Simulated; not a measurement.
# Sc2Pd: what a guessed cell relaxes into

The task: take a trial cell of Sc2Pd to zero force and stress.

Program: an electronic-structure code. Level of theory: DFT PBE, scalar-relativistic, plane waves, PAW. These are calculated values, not measurements.

## 1. Starting point

It takes space group Fm-3m (No. 225, cubic). The conventional cell has a = 5.680 Å, b = 5.680 Å, c = 5.680 Å, α = 90.00°, β = 90.00°, γ = 90.00°. Sc (site symmetry -43m) is surrounded by 4 Pd at 2.46 Å. Around Pd (site symmetry m-3m) lie 8 Sc at 2.46 Å.

Coordinates:

```
CELL_PARAMETERS angstrom
0.00000 2.84023 2.84023
2.84023 0.00000 2.84023
2.84023 2.84023 0.00000
ATOMIC_POSITIONS crystal
Sc 0.25000 0.25000 0.25000
Sc 0.75000 0.75000 0.75000
Pd 0.00000 0.00000 0.00000
```

The cell is invented: species swapped into a database cell of PIr2 (Fm-3m, No. 225), with Pd on the P sites and Sc on the Ir sites. Lengths come from tabulated atomic sizes and are only a guess.

## 2. A first look at the guess

input.yaml

```yaml
crystal:
  lattice:
    - [0.0, 2.84022991, 2.84022991]
    - [2.84022991, 0.0, 2.84022991]
    - [2.84022991, 2.84022991, 0.0]
  atoms:
    - { symbol: Sc, position: [0.25, 0.25, 0.25] }
    - { symbol: Sc, position: [0.75, 0.75, 0.75] }
    - { symbol: Pd, position: [0.0, 0.0, 0.0] }
basis:
  ecutwfc: 420
kpoints:
  mp_grid: { grid: [6, 6, 6] }
hamiltonian:
  xc: pbe
scf:
  occupations: { method: gaussian, width: 0.1 }
  lower_state_search: "off"
output:
  forces: true
  stress: true
  eigenvalues: true
```

The run is started by

```console
$ dft run input.yaml --threads 1 --pin off --max-ram 2048MiB --backend cpu --events-out ev --progress --plain --runs-dir out
```

Log:

```text
Warning: RAYON_NUM_THREADS=1 ignored (pool sized by the plan → 1); use --threads N
Engine: dft, x86_64-unknown-linux-gnu
Pseudopotentials: kind: paw
Pseudopotential: Sc, paw, valence charge 11, recommended cutoff 420 eV (normal), Sc.paw
Pseudopotential: Pd, paw, valence charge 18, recommended cutoff 420 eV (normal), Pd.paw
Functional definition: PBE
  parameter kappa = 0.804
  parameter beta = 0.06672455060314922
  exchange = pbe_x(kappa = kappa, mu = beta*pi^2/3)
  correlation = pbe_c(beta = beta)
Crystal: 3 atoms, lattice volume = 45.824 Å³
Basis set: ecut = 420 eV, 893 PW (Γ), exchange–correlation on 54×54×54 points (8 copies of the dense FFT grid, shifted against one another)
Bands: 24, of which v1, the nominal top of the filled ones, is band 20 counted from 1 (19 counted from 0)
Symmetry: 48 space group operations
Space group: Fm-3m (ITA 225), of the structure as read, at distance tolerance 3.6e-5 Å
k-points: 16 of 216
Non-local potential: Sc, projectors of the file, l = 0: 3, l = 1: 2, l = 2: 3, l = 3: 1
Non-local potential: Pd, projectors of the file, l = 0: 2, l = 1: 2, l = 2: 2, l = 3: 1
PAW form: soft (Blöchl's): semilocal exchange-correlation on the pseudo side does not see the compensation charge
PAW one-centre angular grid: Sc, 590 points (default); XC on 64 Gauss nodes
PAW one-centre angular grid: Pd, 590 points (default); XC on 64 Gauss nodes
Initial density: superposition of atomic densities (neutral atoms: chi_scale 0, normalization atom), corrected by the library's trained network
Initial wavefunctions: pseudopotential atomic-orbital guess
Functional: x = pbe(κ = 0.804, μ = 0.2195149727645171), c = pbe(β = 0.06672455060314922)
SCF iter   1: F=—  HF=-11242.437461 eV  |F-HF|=—  |Δ(HF+E_count)|=         —  Δρ=7.75e-3  dr2=3.29e-2  ethr=1.77e-3  ⟨swp⟩=4.1  Hψ=1389  notcnv=0
preconditioner: auto → Kerker (q_TF=auto, 2.667 Å⁻¹)  [metal: Δε(μ)=0.105 eV  Ē_g=15.514 eV  σ=0.100 eV  W_gap=0.47  n_scr=14 (ndim 8)  ℏωp=29.0 eV  f_vac=0.000  D(μ)=4.46/eV (n_scr^D=58)]
SCF iter   2: F=—  HF=-11242.433268 eV  |F-HF|=—  |Δ(HF+E_count)|=   4.19e-3  Δρ=3.04e-3  dr2=1.70e-3  ethr=8.22e-5  ⟨swp⟩=2.2  Hψ=632  notcnv=0
SCF iter   3: F=—  HF=-11242.433356 eV  |F-HF|=—  |Δ(HF+E_count)|=   8.80e-5  Δρ=1.61e-3  dr2=6.83e-4  ethr=4.26e-6  ⟨swp⟩=2.1  Hψ=470  notcnv=0
SCF iter   4: F=—  HF=-11242.433353 eV  |F-HF|=—  |Δ(HF+E_count)|=   3.08e-6  Δρ=2.26e-4  dr2=3.02e-5  ethr=1.71e-6  ⟨swp⟩=2.2  Hψ=531  notcnv=0
SCF iter   5: F=—  HF=-11242.433358 eV  |F-HF|=—  |Δ(HF+E_count)|=   5.59e-6  Δρ=5.10e-5  dr2=1.45e-6  ethr=7.55e-8  ⟨swp⟩=2.0  Hψ=450  notcnv=0
SCF iter   6: F=—  HF=-11242.433358 eV  |F-HF|=—  |Δ(HF+E_count)|=   3.74e-8  Δρ=2.00e-5  dr2=2.05e-7  ethr=3.63e-9  ⟨swp⟩=2.6  Hψ=614  notcnv=0
SCF iter   7: F=-11242.433358 eV  HF=-11242.433358 eV  |F-HF|=7.15e-10  |Δ(HF+E_count)|=   3.20e-8  Δρ=5.04e-6  dr2=1.18e-8  ethr=2.50e-10  ⟨swp⟩=4.0  Hψ=1227  notcnv=0
SCF 1 converged in 7 iterations: F = -11242.433358 eV  dr2 = 1.18e-8
SCF converged after 7 iterations
Free energy (F): -11242.433358 eV
Harris-Foulkes:  -11242.433358 eV  (|F-HF|=7.15e-10)
Internal energy: -11242.410302 eV  (E = F + TS)
E sigma→0 (E₀):  -11242.421830 eV
Entropy (-TS):   -0.023056 eV (-7.685 meV/atom)
Fermi energy:    18.020830 eV
--- Per-component energies (eV) ---
  E_band       = -365.921452
  E_kinetic    = 1067.643141
  E_local      = -3662.767558  (includes V_loc(G=0)·N_el)
  E_nonlocal   = 386.355590
  E_hartree    = 1447.931337
  E_xc         = -388.170896
  E_vxc        = -484.652330  (∫ρ·V_xc dr)
  E_paw        = -5665.006946  (= ΣΔE_a)
  E_vpaw       = -568.362988  (= ΣTr[D̂ρ^β])
  E_aug_tail   = 0.000203  (compensation charges beyond the density's cutoff)
  E_ewald      = -4428.395174
  E_smearing   = -0.023056  (= −TS)
  E_closure    = -0.000000  (closes the sum)
  Σ components = -11242.433358   (vs F -11242.433358, Δ=0.00e0)
--- Forces (eV/Å), atoms counted from 1 ---
  atom   1  Sc     0.00000000    -0.00000000    -0.00000000
  atom   2  Sc     0.00000000    -0.00000000     0.00000000
  atom   3  Pd    -0.00000000     0.00000000    -0.00000000
  max |Σ_I F_I| component: 2.54e-17 eV/Å
--- Stress (GPa, compression-positive) ---
       65.378353       0.000000       0.000000
       -0.000000      65.378353       0.000000
        0.000000       0.000000      65.378353
  P = ⅓ Tr σ = 65.3784 GPa (653.784 kbar)
--- Band table (eV; the first three rows and the last of 16) ---
  k-point 0: bands = ["-68.7008", "-34.4796", "-34.4796", "-34.4796", "-31.1121", "-30.7887", "-10.0894", "-10.0894", "-10.0894", "-9.4262", "-9.4262", "-9.4262", "11.1222", "11.9769", "11.9769", "12.8221", "12.8221", "12.8221", "16.5436", "16.5436", "16.5436", "19.0738", "19.0738", "22.6523"]
  k-point 1: bands = ["-68.7007", "-34.4892", "-34.4801", "-34.4801", "-31.0793", "-30.8097", "-10.0470", "-10.0470", "-10.0397", "-9.4987", "-9.4732", "-9.4732", "11.6107", "12.0808", "12.0808", "12.6987", "12.7558", "12.7558", "16.4262", "16.8903", "16.8903", "19.1175", "19.1175", "21.8820"]
  k-point 2: bands = ["-68.7005", "-34.5076", "-34.4809", "-34.4809", "-31.0062", "-30.8593", "-9.9312", "-9.9312", "-9.9270", "-9.6547", "-9.5980", "-9.5980", "12.2457", "12.3034", "12.3034", "12.6307", "12.6307", "13.1999", "15.8852", "17.7163", "17.7163", "19.3762", "19.3762", "20.7817"]
  k-point 15: bands = ["-68.7003", "-34.5153", "-34.4940", "-34.4834", "-30.9290", "-30.9068", "-10.2732", "-10.1671", "-9.9459", "-9.5772", "-9.3648", "-9.3118", "11.9417", "12.0436", "12.3199", "12.5686", "12.8430", "15.1662", "16.3166", "18.0926", "18.1732", "18.3232", "19.7094", "20.2381"]
```

Run time: 1 s. Hardware: 1 thread of Intel Xeon Platinum 8488C (Sapphire Rapids), shared host; peak memory 0.36 GiB.

The probe gives pressure 65.4 GPa, largest force 0.00 eV/Å, gap on this mesh none (metal). A guess like this is first relaxed loosely on the coarse mesh.

## 3. A loose first relaxation

Changes to input.yaml since step 2:

```diff
@@ -22 +22,6 @@
   eigenvalues: true
+relax:
+  adjacent_minimum: "off"
+  f_tol: 0.04
+  max_steps: 70
+  cell: { stress_tol: 0.4 }
```

The run is started by

```console
$ dft run input.yaml --threads 1 --pin off --max-ram 2048MiB --backend cpu --events-out ev --progress --plain --runs-dir out
```

Log:

```text
Warning: RAYON_NUM_THREADS=1 ignored (pool sized by the plan → 1); use --threads N
[... 9 set-up lines as earlier in the session ...]
Crystal: 3 atoms, lattice volume = 45.824 Å³
Basis set: ecut = 420 eV, 893 PW (Γ), exchange–correlation on 54×54×54 points (8 copies of the dense FFT grid, shifted against one another)
Bands: 24, of which v1, the nominal top of the filled ones, is band 20 counted from 1 (19 counted from 0)
[... 2 set-up lines as earlier in the session ...]
k-points: 16 of 216
[... 8 set-up lines as earlier in the session ...]
SCF iter   1: F=—  HF=-11242.437461 eV  |F-HF|=—  |Δ(HF+E_count)|=         —  Δρ=7.75e-3  dr2=3.29e-2  ethr=1.77e-3  ⟨swp⟩=4.1  Hψ=1389  notcnv=0
preconditioner: auto → Kerker (q_TF=auto, 2.667 Å⁻¹)  [metal: Δε(μ)=0.105 eV  Ē_g=15.514 eV  σ=0.100 eV  W_gap=0.47  n_scr=14 (ndim 8)  ℏωp=29.0 eV  f_vac=0.000  D(μ)=4.46/eV (n_scr^D=58)]
SCF iter   2: F=—  HF=-11242.433268 eV  |F-HF|=—  |Δ(HF+E_count)|=   4.19e-3  Δρ=3.04e-3  dr2=1.70e-3  ethr=8.22e-5  ⟨swp⟩=2.2  Hψ=632  notcnv=0
SCF iter   3: F=—  HF=-11242.433356 eV  |F-HF|=—  |Δ(HF+E_count)|=   8.80e-5  Δρ=1.61e-3  dr2=6.83e-4  ethr=4.26e-6  ⟨swp⟩=2.1  Hψ=470  notcnv=0
SCF iter   4: F=—  HF=-11242.433353 eV  |F-HF|=—  |Δ(HF+E_count)|=   3.08e-6  Δρ=2.26e-4  dr2=3.02e-5  ethr=1.71e-6  ⟨swp⟩=2.2  Hψ=531  notcnv=0
SCF iter   5: F=—  HF=-11242.433358 eV  |F-HF|=—  |Δ(HF+E_count)|=   5.59e-6  Δρ=5.10e-5  dr2=1.45e-6  ethr=7.55e-8  ⟨swp⟩=2.0  Hψ=450  notcnv=0
SCF iter   6: F=—  HF=-11242.433358 eV  |F-HF|=—  |Δ(HF+E_count)|=   3.74e-8  Δρ=2.00e-5  dr2=2.05e-7  ethr=3.63e-9  ⟨swp⟩=2.6  Hψ=614  notcnv=0
SCF iter   7: F=-11242.433358 eV  HF=-11242.433358 eV  |F-HF|=7.15e-10  |Δ(HF+E_count)|=   3.20e-8  Δρ=5.04e-6  dr2=1.18e-8  ethr=2.50e-10  ⟨swp⟩=4.0  Hψ=1227  notcnv=0
SCF 1 converged in 7 iterations: F = -11242.433358 eV  dr2 = 1.18e-8
relax step   1: F+E_penalty+E_count = -11242.43335804 eV  Δ(F+E_penalty+E_count) = +0.000e0 eV  max|allowed force component| = 8.481e-18 eV/Å  Δτ_max = 0.0000 Å  P = +65.378 GPa  Ω = 45.824 Å³  (7 SCF iters, dr2 threshold 1.00e-7 eV, accepted)
Crystal: 3 atoms, lattice volume = 52.857 Å³
Basis set: ecut = 420 eV, 1037 PW (Γ), exchange–correlation on 54×54×54 points (8 copies of the dense FFT grid, shifted against one another)
Initial density: handed on by an earlier stage of this run
Initial wavefunctions: those handed on with the density
SCF iter   1: F=—  HF=-11244.786458 eV  |F-HF|=—  |Δ(HF+E_count)|=         —  Δρ=3.68e-2  dr2=1.35e0  ethr=3.10e-3  ⟨swp⟩=6.5  Hψ=1582  notcnv=0
preconditioner: auto → Kerker (q_TF=auto, 2.604 Å⁻¹)  [metal: Δε(μ)=0.036 eV  Ē_g=5.457 eV  σ=0.100 eV  W_gap=0.20  n_scr=14 (ndim 8)  ℏωp=20.4 eV  f_vac=0.000  D(μ)=4.30/eV (n_scr^D=58)]
SCF iter   2: F=—  HF=-11244.539428 eV  |F-HF|=—  |Δ(HF+E_count)|=   2.47e-1  Δρ=1.53e-2  dr2=7.13e-2  ethr=3.10e-3  ⟨swp⟩=2.0  Hψ=669  notcnv=0
SCF iter   3: F=—  HF=-11244.523564 eV  |F-HF|=—  |Δ(HF+E_count)|=   1.59e-2  Δρ=6.97e-3  dr2=2.70e-2  ethr=1.78e-4  ⟨swp⟩=2.0  Hψ=503  notcnv=0
SCF iter   4: F=—  HF=-11244.515315 eV  |F-HF|=—  |Δ(HF+E_count)|=   8.25e-3  Δρ=1.31e-3  dr2=7.45e-4  ethr=6.76e-5  ⟨swp⟩=2.2  Hψ=619  notcnv=0
SCF iter   5: F=—  HF=-11244.515241 eV  |F-HF|=—  |Δ(HF+E_count)|=   7.42e-5  Δρ=3.08e-4  dr2=9.50e-5  ethr=1.86e-6  ⟨swp⟩=2.0  Hψ=507  notcnv=0
SCF iter   6: F=—  HF=-11244.515249 eV  |F-HF|=—  |Δ(HF+E_count)|=   7.92e-6  Δρ=7.19e-5  dr2=4.14e-6  ethr=2.38e-7  ⟨swp⟩=2.0  Hψ=484  notcnv=0
SCF iter   7: F=—  HF=-11244.515249 eV  |F-HF|=—  |Δ(HF+E_count)|=   3.95e-7  Δρ=2.97e-5  dr2=7.70e-7  ethr=1.03e-8  ⟨swp⟩=2.0  Hψ=501  notcnv=0
SCF iter   8: F=-11244.515248 eV  HF=-11244.515248 eV  |F-HF|=8.55e-8  |Δ(HF+E_count)|=   5.13e-8  Δρ=1.09e-5  dr2=1.06e-7  ethr=7.50e-10  ⟨swp⟩=4.2  Hψ=1267  notcnv=0
SCF 2 converged in 8 iterations: F = -11244.515248 eV  dr2 = 1.06e-7
relax step   2: F+E_penalty+E_count = -11244.51524840 eV  Δ(F+E_penalty+E_count) = -2.082e0 eV  max|allowed force component| = 3.855e-17 eV/Å  Δτ_max = 0.0000 Å  P = +32.575 GPa  Ω = 52.857 Å³  energy of the carried Pulay correction = -3.278e-3 eV  (8 SCF iters, dr2 threshold 3.00e-7 eV, accepted)
Crystal: 3 atoms, lattice volume = 60.576 Å³
Basis set: ecut = 420 eV, 1243 PW (Γ), exchange–correlation on 54×54×54 points (8 copies of the dense FFT grid, shifted against one another)
SCF iter   1: F=—  HF=-11245.785453 eV  |F-HF|=—  |Δ(HF+E_count)|=         —  Δρ=3.48e-2  dr2=1.39e0  ethr=3.10e-3  ⟨swp⟩=6.1  Hψ=1536  notcnv=0
preconditioner: auto → none  [insulator: Δε(μ)=0.126 eV  Ē_g=4.906 eV  σ=0.100 eV  W_gap=0.61  n_scr=14 (ndim 8)  ℏωp=19.1 eV  f_vac=0.000  D(μ)=3.04/eV (n_scr^D=26)  ε∞_Penn≈16.1]
SCF iter   2: F=—  HF=-11245.539023 eV  |F-HF|=—  |Δ(HF+E_count)|=   2.46e-1  Δρ=1.11e-2  dr2=3.92e-2  ethr=3.10e-3  ⟨swp⟩=2.0  Hψ=680  notcnv=0
SCF iter   3: F=—  HF=-11245.527005 eV  |F-HF|=—  |Δ(HF+E_count)|=   1.20e-2  Δρ=3.07e-3  dr2=7.31e-3  ethr=9.80e-5  ⟨swp⟩=2.1  Hψ=740  notcnv=0
SCF iter   4: F=—  HF=-11245.525923 eV  |F-HF|=—  |Δ(HF+E_count)|=   1.08e-3  Δρ=1.32e-3  dr2=1.13e-3  ethr=1.83e-5  ⟨swp⟩=2.1  Hψ=440  notcnv=0
SCF iter   5: F=—  HF=-11245.525749 eV  |F-HF|=—  |Δ(HF+E_count)|=   1.74e-4  Δρ=3.41e-4  dr2=3.55e-5  ethr=2.84e-6  ⟨swp⟩=2.0  Hψ=505  notcnv=0
SCF iter   6: F=—  HF=-11245.525736 eV  |F-HF|=—  |Δ(HF+E_count)|=   1.33e-5  Δρ=7.22e-5  dr2=4.62e-6  ethr=8.87e-8  ⟨swp⟩=2.1  Hψ=706  notcnv=0
SCF iter   7: F=-11245.525736 eV  HF=-11245.525736 eV  |F-HF|=1.04e-8  |Δ(HF+E_count)|=   4.58e-7  Δρ=6.95e-6  dr2=2.12e-8  ethr=7.50e-10  ⟨swp⟩=2.4  Hψ=1309  notcnv=0
SCF 3 converged in 7 iterations: F = -11245.525736 eV  dr2 = 2.12e-8
relax step   3: F+E_penalty+E_count = -11245.52573551 eV  Δ(F+E_penalty+E_count) = -1.010e0 eV  max|allowed force component| = 4.703e-17 eV/Å  Δτ_max = 0.0000 Å  P = +11.357 GPa  Ω = 60.576 Å³  energy of the carried Pulay correction = -6.382e-3 eV  (7 SCF iters, dr2 threshold 3.00e-7 eV, accepted)
[... 12 lines left out ...]
relax step   4: F+E_penalty+E_count = -11245.72913212 eV  Δ(F+E_penalty+E_count) = -2.034e-1 eV  max|allowed force component| = 8.481e-17 eV/Å  Δτ_max = 0.0000 Å  P = +1.900 GPa  Ω = 65.700 Å³  energy of the carried Pulay correction = -8.209e-3 eV  (7 SCF iters, dr2 threshold 3.00e-7 eV, accepted)
[... 12 lines left out ...]
relax step   5: F+E_penalty+E_count = -11245.73582006 eV  Δ(F+E_penalty+E_count) = -6.688e-3 eV  max|allowed force component| = 6.014e-17 eV/Å  Δτ_max = 0.0000 Å  P = +0.110 GPa  Ω = 66.836 Å³  energy of the carried Pulay correction = -8.593e-3 eV  (6 SCF iters, dr2 threshold 3.00e-7 eV, accepted)
[... 11 lines left out ...]
relax step   6: F+E_penalty+E_count = -11245.79655129 eV  Δ(F+E_penalty+E_count) = -6.073e-2 eV  max|allowed force component| = 4.395e-17 eV/Å  Δτ_max = 0.0000 Å  P = +1.928 GPa  Ω = 66.836 Å³  stress off target by 1.93e0 GPa  SCF on the basis re-selected at this cell (its energy is not comparable with the rows above)  (6 SCF iters)
[... 12 lines left out ...]
relax step   7: F+E_penalty+E_count = -11245.80539776 eV  Δ(F+E_penalty+E_count) = -8.846e-3 eV  max|allowed force component| = 3.932e-17 eV/Å  Δτ_max = 0.0000 Å  P = +0.434 GPa  Ω = 68.089 Å³  energy of the carried Pulay correction = -2.945e-4 eV  (6 SCF iters, dr2 threshold 3.00e-7 eV, accepted)
[... 11 lines left out ...]
relax step   8: F+E_penalty+E_count = -11245.80582590 eV  Δ(F+E_penalty+E_count) = -4.281e-4 eV  max|allowed force component| = 8.481e-17 eV/Å  Δτ_max = 0.0000 Å  P = +0.030 GPa  Ω = 68.449 Å³  energy of the carried Pulay correction = -3.864e-4 eV  (6 SCF iters, dr2 threshold 3.00e-7 eV, accepted)
iter 1 solved again at ethr=9.92e-8 eV; its pass at ethr=3.10e-3 eV (dr2=3.97e-5 eV) is discarded
SCF iter   1: F=—  HF=-11245.806025 eV  |F-HF|=—  |Δ(HF+E_count)|=         —  Δρ=1.49e-4  dr2=4.38e-7  ethr=9.92e-8  ⟨swp⟩=3.0  Hψ=2380  notcnv=0
preconditioner: auto → none  [insulator: Δε(μ)=0.137 eV  Ē_g=3.926 eV  σ=0.100 eV  W_gap=0.66  n_scr=14 (ndim 8)  ℏωp=18.0 eV  f_vac=0.000  D(μ)=2.46/eV (n_scr^D=14)  ε∞_Penn≈21.9]
SCF iter   2: F=—  HF=-11245.806119 eV  |F-HF|=—  |Δ(HF+E_count)|=   9.35e-5  Δρ=7.44e-5  dr2=1.08e-7  ethr=1.09e-9  ⟨swp⟩=2.5  Hψ=678  notcnv=0
SCF iter   3: F=—  HF=-11245.806148 eV  |F-HF|=—  |Δ(HF+E_count)|=   2.93e-5  Δρ=6.04e-6  dr2=1.56e-8  ethr=2.70e-10  ⟨swp⟩=2.0  Hψ=508  notcnv=0
iter 4 did not close the SCF: its close was put off for the readings that it lacked (scf_convergence_deferred on its scf_iter line)
SCF iter   4: F=-11245.806148 eV  HF=-11245.806148 eV  |F-HF|=4.83e-9  |Δ(HF+E_count)|=   7.89e-8  Δρ=1.04e-6  dr2=6.40e-11  ethr=3.90e-11  ⟨swp⟩=2.2  Hψ=567  notcnv=0
iter 5 did not close the SCF: its close was put off for the readings that it lacked (scf_convergence_deferred on its scf_iter line)
SCF iter   5: F=-11245.806148 eV  HF=-11245.806148 eV  |F-HF|=1.46e-10  |Δ(HF+E_count)|=   4.72e-9  Δρ=2.14e-7  dr2=5.53e-12  ethr=1.00e-12  ⟨swp⟩=1.1  Hψ=402  notcnv=0
SCF iter   6: F=-11245.806148 eV  HF=-11245.806148 eV  |F-HF|=0.00e0  |Δ(HF+E_count)|=  1.49e-10  Δρ=2.72e-8  dr2=4.92e-13  ethr=1.00e-12  ⟨swp⟩=1.3  Hψ=837  notcnv=0
SCF 9 converged in 6 iterations: F = -11245.806148 eV  dr2 = 4.92e-13
relax step   9: F+E_penalty+E_count = -11245.80614788 eV  Δ(F+E_penalty+E_count) = -3.220e-4 eV  max|allowed force component| = 4.780e-17 eV/Å  Δτ_max = 0.0000 Å  P = +0.019 GPa  Ω = 68.449 Å³  stress off target by 1.90e-2 GPa  SCF on the basis re-selected at this cell (its energy is not comparable with the rows above)  (6 SCF iters)
basis re-selected at this cell: Δ(F+E_penalty+E_count) = -3.220e-4 eV, ΔP = -0.010 GPa vs the last step (what re-selecting the basis moved, of the pressure what is left beyond the Pulay correction that the steps carried, after the strain that the cell walked since its last selection, with what the two solves' SCF thresholds leave and, on support functions, any second-order correction that the steps lacked; it is no measure of the basis error at this ecutwfc). This SCF's stress stands 1.90e-2 GPa from its target on what of the cell is left free (relax.cell.stress_tol is 4.00e-1 GPa) and its largest allowed force component is 4.78e-17 eV/Å (relax.f_tol is 4.00e-2 eV/Å): within both
SCF converged after 6 iterations
Free energy (F): -11245.806148 eV
Harris-Foulkes:  -11245.806148 eV  (|F-HF|=0.00e0)
Internal energy: -11245.793832 eV  (E = F + TS)
E sigma→0 (E₀):  -11245.799990 eV
Entropy (-TS):   -0.012316 eV (-4.105 meV/atom)
Fermi energy:    11.119507 eV
--- Per-component energies (eV) ---
  E_band       = -622.638558
  E_kinetic    = 1035.066089
  E_local      = -4490.487267  (includes V_loc(G=0)·N_el)
  E_nonlocal   = 379.073235
  E_hartree    = 1742.351158
  E_xc         = -378.205405
  E_vxc        = -471.026009  (∫ρ·V_xc dr)
  E_paw        = -5659.643881  (= ΣΔE_a)
  E_vpaw       = -559.967158  (= ΣTr[D̂ρ^β])
  E_aug_tail   = 0.000193  (compensation charges beyond the density's cutoff)
  E_ewald      = -3873.947953
  E_smearing   = -0.012316  (= −TS)
  E_closure    = 0.000000  (closes the sum)
  Σ components = -11245.806148   (vs F -11245.806148, Δ=0.00e0)
--- Forces (eV/Å), atoms counted from 1 ---
  atom   1  Sc     0.00000000     0.00000000     0.00000000
  atom   2  Sc    -0.00000000    -0.00000000    -0.00000000
  atom   3  Pd     0.00000000     0.00000000     0.00000000
  max |Σ_I F_I| component: 2.26e-17 eV/Å
--- Stress (GPa, compression-positive) ---
        0.019047       0.000000       0.000000
        0.000000       0.019047       0.000000
        0.000000       0.000000       0.019047
  P = ⅓ Tr σ = 0.0190 GPa (0.190 kbar)
--- Band table (eV; the first three rows and the last of 16) ---
  k-point 0: bands = ["-74.1655", "-39.8667", "-39.8667", "-39.8667", "-38.8364", "-38.7736", "-17.5174", "-17.5174", "-17.5174", "-17.3411", "-17.3411", "-17.3411", "5.3461", "7.2787", "7.2787", "7.4233", "7.4233", "7.4233", "10.4509", "10.4509", "10.4509", "11.8436", "11.8436", "14.1483"]
  k-point 1: bands = ["-74.1655", "-39.8688", "-39.8667", "-39.8667", "-38.8300", "-38.7776", "-17.5060", "-17.5059", "-17.5059", "-17.3569", "-17.3533", "-17.3533", "5.6834", "7.3200", "7.3200", "7.3861", "7.4183", "7.4183", "10.2388", "10.6303", "10.6303", "11.8918", "11.8918", "13.7522"]
  k-point 2: bands = ["-74.1655", "-39.8729", "-39.8668", "-39.8668", "-38.8158", "-38.7872", "-17.4769", "-17.4744", "-17.4744", "-17.3949", "-17.3863", "-17.3863", "6.5280", "7.3546", "7.3546", "7.4245", "7.4639", "7.4639", "9.5522", "11.0417", "11.0417", "12.1148", "12.1148", "13.0651"]
  k-point 15: bands = ["-74.1655", "-39.8748", "-39.8696", "-39.8670", "-38.8010", "-38.7965", "-17.5634", "-17.5445", "-17.4841", "-17.3787", "-17.3202", "-17.3094", "7.0364", "7.1653", "7.2533", "7.4653", "7.7232", "8.4802", "9.4452", "10.9523", "11.2872", "11.5654", "12.3124", "12.3183"]
--- Relaxed structure (7 steps of the walk, 7 accepted, 2 SCFs on fresh bases) ---
  F+E_penalty+E_count = -11245.80614788 eV   max|allowed force component| = 4.780e-17 eV/Å   (the final SCF, on the basis selected at the relaxed cell)
  cell:  # Å, volume = 68.4492 Å³
    - [1.636888271568475e-33, 3.2467293257385132, 3.2467293257385132]
    - [3.2467293257385132, 4.331066167953586e-34, 3.2467293257385132]
    - [3.2467293257385132, 3.2467293257385132, 8.216287403044138e-34]
  atoms:
    - { symbol: Sc, position: [0.25, 0.25, 0.25] }
    - { symbol: Sc, position: [0.7500000000000001, 0.7500000000000001, 0.7500000000000001] }
    - { symbol: Pd, position: [4.728084658397887e-34, -5.982432421491058e-34, -1.7214171905987698e-34] }
```

Wall time 9.7 s (1 thread of Intel Xeon Platinum 8488C (Sapphire Rapids), shared host); peak memory 0.41 GiB.

Relaxation path:

```
step  energy from step 1 (eV/cell)  largest force component (eV/Å)  pressure (GPa)  volume (Å³)
   1                        0.0000                          0.0000           65.38        45.82
   2                       -2.0819                          0.0000           32.57        52.86
   3                       -3.0924                          0.0000           11.36        60.58
   4                       -3.2958                          0.0000            1.90        65.70
   5                       -3.3025                          0.0000            0.11        66.84
   6                       -3.3632                          0.0000            1.93        66.84
   7                       -3.3720                          0.0000            0.43        68.09
   8                       -3.3725                          0.0000            0.03        68.45
   9                       -3.3728                          0.0000            0.02        68.45
```

Step 1 is the start. Steps 6, 9 each repeat the geometry before them on a plane-wave basis chosen anew, so the energy can jump there without any move.

Lengths and angles in the start's conventional setting:

|  | before | after | change |
| --- | --- | --- | --- |
| a (Å) | 5.680 | 6.493 | +14.3 % |
| b (Å) | 5.680 | 6.493 | +14.3 % |
| c (Å) | 5.680 | 6.493 | +14.3 % |
| volume (Å³/atom) | 15.27 | 22.82 | +49.4 % |
| shortest distance (Å) | 2.460 | 2.812 | +14.3 % |
| space group (0.01 Å) | Fm-3m | Fm-3m | same |

The run keeps the 48 symmetry operations of the start, so it could not have lowered the symmetry.

[end of part 1 of 2]
